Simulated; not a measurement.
Write the native input for the program that does the following.

```yaml
Task: single point
Functional: PBE
Potentials_or_basis: built-in PAW
Cutoff: "420 eV (not typed: the program's choice for these potentials)"
k_mesh: 10 × 10 × 10
Occupations: fermi-dirac, width 0.05 eV
Spin: no spin polarisation
```

Ti3Zn:

```
Zn Ti
1.0
    -1.96333    1.96333    4.19140
     1.96333   -1.96333    4.19140
     1.96333    1.96333   -4.19140
Zn Ti
1 3
Direct
  0.99334 0.99906 0.99095
  0.49319 0.51103 0.00865
  0.25703 0.74212 0.50004
  0.76004 0.24338 0.50934
```

The cell comes from a database or a generator and needn't be the stable form of this composition.

The cell isn't the ideal one: atoms moved at random, drawn with an rms of 0.05 Å.

These files were run (other wordings do the same):

input.yaml

```yaml
crystal:
  lattice:
    - [-1.96332616, 1.96332616, 4.19140106]
    - [1.96332616, -1.96332616, 4.19140106]
    - [1.96332616, 1.96332616, -4.19140106]
  atoms:
    - { symbol: Zn, position: [-0.00666, -0.000944, -0.009046] }
    - { symbol: Ti, position: [0.493186, 0.511032, 0.008655] }
    - { symbol: Ti, position: [0.257026, 0.742124, 0.50004] }
    - { symbol: Ti, position: [0.760041, 0.243378, 0.509337] }
hamiltonian:
  xc: pbe
  pseudopotentials: { kind: paw }
kpoints:
  mp_grid: { grid: [10, 10, 10] }
scf:
  occupations: { method: fermi_dirac, width: 0.05 }
output:
  forces: true
  stress: true
  eigenvalues: true
  write_density: true
  write_potential: true
  elf: true
  volumetric_format: npy
```

Potentials or basis: built-in PAW.

The run is started by

```bash
$ dft run input.yaml --threads 2 --pin off --max-ram 5120MiB --backend cpu --events-out ev --progress --plain --runs-dir out
```

Results of the run:

* Pressure: 1.0 GPa
* Largest force: 0.517 eV/Å
* Band gap on the k mesh: none (metal or under the smearing width)

Run time: 66 s on 2 threads of Arm Neoverse V1 (shared host), peak memory 0.93 GiB.
